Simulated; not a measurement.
# C2H9NOSi: single points with varied inputs, part 2 of 2

Gaussian basis; the settings change from run to run. The steps go on from the part before.

### 6 HF/def2-mTZVP

Set apart from the defaults: atoms shaken by 0.08 Å.

Input file in.yaml:

```yaml
crystal:
  periodic: [false, false, false]
  atoms:
    - {symbol: C, position_ang: [-0.846783, 1.137635, 0.835431]}
    - {symbol: N, position_ang: [0.109483, 0.349936, 0.254645]}
    - {symbol: C, position_ang: [0.631188, -0.656427, 1.263371]}
    - {symbol: Si, position_ang: [0.317382, -0.068769, -1.370813]}
    - {symbol: O, position_ang: [-0.838674, -0.675489, -2.397972]}
    - {symbol: H, position_ang: [-1.715938, 0.536819, 1.139216]}
    - {symbol: H, position_ang: [-0.366787, 1.675765, 1.756784]}
    - {symbol: H, position_ang: [-1.371422, 1.763683, -0.069870]}
    - {symbol: H, position_ang: [1.357298, -1.382049, 0.809363]}
    - {symbol: H, position_ang: [0.029816, -1.442077, 1.691460]}
    - {symbol: H, position_ang: [1.214778, -0.089606, 2.087678]}
    - {symbol: H, position_ang: [1.624637, -0.703061, -1.669548]}
    - {symbol: H, position_ang: [0.446326, 1.331781, -2.050134]}
    - {symbol: H, position_ang: [-0.850725, -1.540608, -2.250881]}
basis:
  gaussian: {orbitals: def2-mTZVP}
hamiltonian: {xc: {name: HF}}
```

Started as:

```sh
> dft run in.yaml --threads 4 --pin off --events-out ev --progress --plain --max-ram 10444MiB
```

Standard output:

```text
Functional definition: HF
  name "HF"
  cite "Fock, Z. Phys. 61, 126 (1930) doi:10.1007/BF01340294"
  parent pbe
  exchange = exact_x
  correlation = 0
1534 factors; their error is unknown
mean field evaluation 1: about -13580.7839 eV, gradient 4.6e1 eV
mean field evaluation 2: about -13584.1779 eV, gradient 2.7e1 eV
mean field evaluation 4: about -13585.4562 eV, gradient 6.7e-1 eV
mean field evaluation 8: about -13585.7642 eV, gradient 4.3e-1 eV
mean field -13585.76447905 eV, -499.2676358432 hartree, gradient 2.4e-5 eV, S^2 0.000000; 0 other end points of the search recorded, 0 dependent functions left out
reference -13585.76447905 eV, -499.2676358432 hartree; 25, 25 occupied and 105, 105 virtual orbitals, 1534 factors
Total energy: -13585.76447905 eV, -499.2676358432 hartree
```

Wall time 0.65 s (4 threads of AMD EPYC 7R13, shared host); peak memory 0.25 GiB.

### 7 rPW86-PBE/cc-pVTZ

This run has a grid of angular degree 23, D3(BJ) dispersion.

Input file in.yaml:

```yaml
crystal:
  periodic: [false, false, false]
  atoms:
    - {symbol: C, position_ang: [-0.835858, 1.089100, 0.805263]}
    - {symbol: N, position_ang: [0.146785, 0.191166, 0.248902]}
    - {symbol: C, position_ang: [0.695754, -0.735395, 1.206342]}
    - {symbol: Si, position_ang: [0.376459, 0.049158, -1.437083]}
    - {symbol: O, position_ang: [-0.788933, -0.746829, -2.295495]}
    - {symbol: H, position_ang: [-1.716688, 0.555413, 1.189134]}
    - {symbol: H, position_ang: [-0.409938, 1.666409, 1.636064]}
    - {symbol: H, position_ang: [-1.179439, 1.797192, 0.047980]}
    - {symbol: H, position_ang: [1.458320, -1.361175, 0.738209]}
    - {symbol: H, position_ang: [-0.071841, -1.396584, 1.634521]}
    - {symbol: H, position_ang: [1.168531, -0.200725, 2.040474]}
    - {symbol: H, position_ang: [1.678911, -0.650911, -1.598573]}
    - {symbol: H, position_ang: [0.344153, 1.404080, -2.031853]}
    - {symbol: H, position_ang: [-0.879216, -1.690199, -2.155189]}
basis:
  gaussian: {orbitals: cc-pVTZ, final_grid: {core_spheres: 8, valence_spheres: 7, degree: 23}}
hamiltonian: {xc: {name: rPW86-PBE}, dispersion: d3bj}
```

Same command.

Standard output:

```text
Functional definition: rPW86-PBE
  name "rPW86-PBE"
  cite "Murray, Lee & Langreth, J. Chem. Theory Comput. 5, 2754 (2009) doi:10.1021/ct900365q"
  cite "Perdew, Burke & Ernzerhof, Phys. Rev. Lett. 77, 3865 (1996) doi:10.1103/PhysRevLett.77.3865"
  parent pbe
  exchange = rpw86_x
  correlation = pbe_c
1485 factors; their error is unknown
mean field evaluation 1: about -13640.7928 eV, gradient 9.8e1 eV
mean field evaluation 2: about -13572.0963 eV, gradient 1.9e2 eV
mean field evaluation 4: about -13659.0095 eV, gradient 1.8e1 eV
mean field evaluation 8: about -13659.6221 eV, gradient 3.7e-1 eV
mean field evaluation 16: about -13659.5705 eV, gradient 1.0e-3 eV
mean field -13659.57051624 eV, -501.9799576825 hartree, gradient 7.0e-5 eV, S^2 0.000000; 0 other end points of the search recorded, 0 dependent functions left out
reference -13659.57061585 eV, -501.9799613428 hartree; 25, 25 occupied and 255, 255 virtual orbitals, 1485 factors
Total energy: -13659.86774184 eV, -501.9908805216 hartree
```

Wall time 1.9 s (4 threads of AMD EPYC 7R13, shared host); peak memory 0.38 GiB.

### 8 r2SCAN50/x2c-TZVPPall

Set apart from the defaults: finite nuclei, D3(BJ) dispersion.

Edit in.yaml of step 7 so:

```diff
@@ -18,3 +18,3 @@
 basis:
-  gaussian: {orbitals: cc-pVTZ, final_grid: {core_spheres: 8, valence_spheres: 7, degree: 23}}
-hamiltonian: {xc: {name: rPW86-PBE}, dispersion: d3bj}
+  gaussian: {orbitals: x2c-TZVPPall, nuclear_model: gaussian}
+hamiltonian: {xc: {name: r2SCAN50}, dispersion: d3bj}
```

Same command.

Standard output, shortened:

```text
Warning: the engine holds no damping parameters fitted to this dispersion correction and functional, so the run takes those fitted to r2scan50 beside the three-body term, which d3bj leaves out (hamiltonian.dispersion, under Limitations)
Functional definition: r2SCAN50
  name "r2SCAN50"
  cite "Bursch, Neugebauer, Ehlert & Grimme, J. Chem. Phys. 156, 134105 (2022) doi:10.1063/5.0086040"
  cite "Furness, Kaplan, Ning, Perdew & Sun, J. Phys. Chem. Lett. 11, 8208 (2020) doi:10.1021/acs.jpclett.0c02405"
  cite "Furness, Kaplan, Ning, Perdew & Sun, J. Phys. Chem. Lett. 11, 9248 (2020) doi:10.1021/acs.jpclett.0c03077"
  parent r2scan
[...]
1640 factors; their error is unknown
[...]
mean field -13653.90562696 eV, -501.7717768411 hartree, gradient 1.1e-5 eV, S^2 0.000000; 0 other end points of the search recorded, 0 dependent functions left out
reference -13653.90563495 eV, -501.7717771349 hartree; 25, 25 occupied and 267, 267 virtual orbitals, 1640 factors
Total energy: -13654.01204834 eV, -501.7756877546 hartree
Relativity: scalar
```

It took 6.5 s on 4 threads of AMD EPYC 7R13, shared host; peak memory 0.68 GiB.

### 9 HF/pcseg-2

Edit in.yaml of step 8 so:

```diff
@@ -18,3 +18,3 @@
 basis:
-  gaussian: {orbitals: x2c-TZVPPall, nuclear_model: gaussian}
-hamiltonian: {xc: {name: r2SCAN50}, dispersion: d3bj}
+  gaussian: {orbitals: pcseg-2}
+hamiltonian: {xc: {name: HF}}
```

Same command.

Standard output:

```text
Functional definition: HF
  name "HF"
  cite "Fock, Z. Phys. 61, 126 (1930) doi:10.1007/BF01340294"
  parent pbe
  exchange = exact_x
  correlation = 0
1667 factors; their error is unknown
mean field evaluation 1: about -13583.0761 eV, gradient 4.8e1 eV
mean field evaluation 2: about -13586.8173 eV, gradient 2.7e1 eV
mean field evaluation 4: about -13588.2331 eV, gradient 8.2e-1 eV
mean field evaluation 8: about -13588.5623 eV, gradient 6.8e-1 eV
mean field -13588.56285170 eV, -499.3704741413 hartree, gradient 2.7e-5 eV, S^2 0.000000; 0 other end points of the search recorded, 0 dependent functions left out
reference -13588.56285170 eV, -499.3704741413 hartree; 25, 25 occupied and 255, 255 virtual orbitals, 1667 factors
Total energy: -13588.56285170 eV, -499.3704741413 hartree
```

It took 1.7 s on 4 threads of AMD EPYC 7R13, shared host; peak memory 0.57 GiB.

### 10 HSE06/6-31++G**

This run has multiplicity 3, D3(BJ) dispersion.

Edit in.yaml of step 9 so:

```diff
@@ -18,3 +18,5 @@
 basis:
-  gaussian: {orbitals: pcseg-2}
-hamiltonian: {xc: {name: HF}}
+  gaussian: {orbitals: "6-31++G**"}
+magnetization: {spin_polarized: true, initial_magnetization: 2}
+hamiltonian: {xc: {name: HSE06}, dispersion: d3bj}
+output: {forces: true}
```

The command is unchanged.

Standard output:

```text
Functional definition: HSE06
  name "HSE06"
  cite "Heyd, Scuseria & Ernzerhof, J. Chem. Phys. 118, 8207 (2003) doi:10.1063/1.1564060"
  cite "Krukau, Vydrov, Izmaylov & Scuseria, J. Chem. Phys. 125, 224106 (2006) doi:10.1063/1.2404663"
  cite "Heyd & Scuseria, J. Chem. Phys. 120, 7274 (2004) doi:10.1063/1.1668634"
  cite "Ernzerhof & Perdew, J. Chem. Phys. 109, 3313 (1998) doi:10.1063/1.476928"
  cite "Perdew, Burke & Ernzerhof, Phys. Rev. Lett. 77, 3865 (1996) doi:10.1103/PhysRevLett.77.3865"
  parent pbe
  parameter a = 0.25
  parameter omega = 0.11/bohr
  # The whole range is PBE's own exchange, as in plane waves. The composition of these papers is wPBEh.
  exchange = pbe_x - a*pbe_x_sr(omega) + a*exact_x_sr(omega)
  correlation = pbe_c
1378 factors; integrals over basis functions are off by at most 1.3e-3 eV
162 factors; integrals over basis functions are off by at most 9.2e-7 eV
mean field evaluation 1: about -13604.1862 eV, gradient 5.9e1 eV
mean field evaluation 2: about -13576.1063 eV, gradient 9.8e1 eV
mean field evaluation 4: about -13619.7871 eV, gradient 1.4e1 eV
mean field evaluation 8: about -13621.2456 eV, gradient 1.0e0 eV
mean field evaluation 16: about -13621.2568 eV, gradient 4.3e-3 eV
mean field evaluation 32: about -13619.7355 eV, gradient 3.4e0 eV
mean field -13621.25677987 eV, -500.5719538407 hartree, gradient 6.0e-6 eV, S^2 2.005223; 6 other end points of the search recorded, 0 dependent functions left out
the calculation of the forces begins
reference -13621.25684368 eV, -500.5719561857 hartree; 26, 24 occupied and 127, 129 virtual orbitals, 1378 factors
Total energy: -13621.45038725 eV, -500.5790687809 hartree
Atom 0 at    -0.835858     1.089100     0.805263 Å, force    -0.018342     0.852229    -0.474409 eV/Å
Atom 1 at     0.146785     0.191166     0.248902 Å, force    -1.093628     0.164663     4.232297 eV/Å
Atom 2 at     0.695754    -0.735395     1.206342 Å, force     0.940283    -0.247586    -0.312249 eV/Å
Atom 3 at     0.376459     0.049158    -1.437083 Å, force     0.880707    -0.876581    -4.408517 eV/Å
Atom 4 at    -0.788933    -0.746829    -2.295495 Å, force    -0.175734     0.997269     0.150465 eV/Å
Atom 5 at    -1.716688     0.555413     1.189134 Å, force     0.032106    -0.466133     0.037710 eV/Å
Atom 6 at    -0.409938     1.666409     1.636064 Å, force     0.177620    -0.196923     0.138361 eV/Å
Atom 7 at    -1.179439     1.797192     0.047980 Å, force    -0.014765    -0.046985    -0.163115 eV/Å
Atom 8 at     1.458320    -1.361175     0.738209 Å, force    -0.088196    -0.108730    -0.165773 eV/Å
Atom 9 at    -0.071841    -1.396584     1.634521 Å, force    -0.388957     0.086782    -0.145425 eV/Å
Atom 10 at     1.168531    -0.200725     2.040474 Å, force    -0.160782     0.351851     0.121005 eV/Å
Atom 11 at     1.678911    -0.650911    -1.598573 Å, force    -0.036719     0.188733     0.314808 eV/Å
Atom 12 at     0.344153     1.404080    -2.031853 Å, force    -0.021733     0.120570     0.422846 eV/Å
Atom 13 at    -0.879216    -1.690199    -2.155189 Å, force    -0.031860    -0.819160     0.251994 eV/Å
Dipole moment:     0.467831     0.680939     0.417134 e Å
```

It took 12 s on 4 threads of AMD EPYC 7R13, shared host; peak memory 0.67 GiB.

Largest force 4.580 eV/Å, dipole 4.45 D, ⟨S²⟩ 2.005.

### 11 All runs side by side

```csv
level,charge,multiplicity,geometry,functions,energy (eV),time
wPBEh/def2-mTZVP,0,1,shaken,130,-13620.777,1.7 s
MP2/pcseg-2,0,1,relaxed,280,-13613.651,13 s
LC-wPBE/def2-mTZVPP,0,1,relaxed,158,-13633.448,12 s
B97/x2c-TZVPPall,0,3,"relaxed, point charge",292,-13650.592,38 s
HF/def2-mTZVP,0,1,shaken,130,-13585.764,0.65 s
rPW86-PBE/cc-pVTZ,0,1,relaxed,280,-13659.868,1.9 s
r2SCAN50/x2c-TZVPPall,0,1,relaxed,292,-13654.012,6.5 s
HF/pcseg-2,0,1,relaxed,280,-13588.563,1.7 s
HSE06/6-31++G**,0,3,relaxed,153,-13621.450,12 s
```

### 12 Outcome

This closing draws on all 2 parts.

```
                                         quantity                   value
                                             runs                       9
                                         quickest   HF/def2-mTZVP, 0.65 s
                                          slowest  B97/x2c-TZVPPall, 38 s
spread of total energies, same state and geometry                 71.3 eV
                  dipole, same state and geometry          2.02 to 2.03 D
```

What this shows: Run time spans a factor of 58, from HF/def2-mTZVP to B97/x2c-TZVPPall. The jobs differ in tasks and options as well as level. Total energies at one charge and spin differ by 71 eV between levels, so only differences within one level mean anything. Some of these runs are scalar-relativistic and others not, which shifts the totals of all-electron atoms past neon by eV; core potentials, where a basis has them, take the core out of the total altogether. At the PBE0-D4/def2-TZVP geometry and in the same state, runs without warnings or point charges leave forces up to 0.40 eV/Å (MP2/pcseg-2).
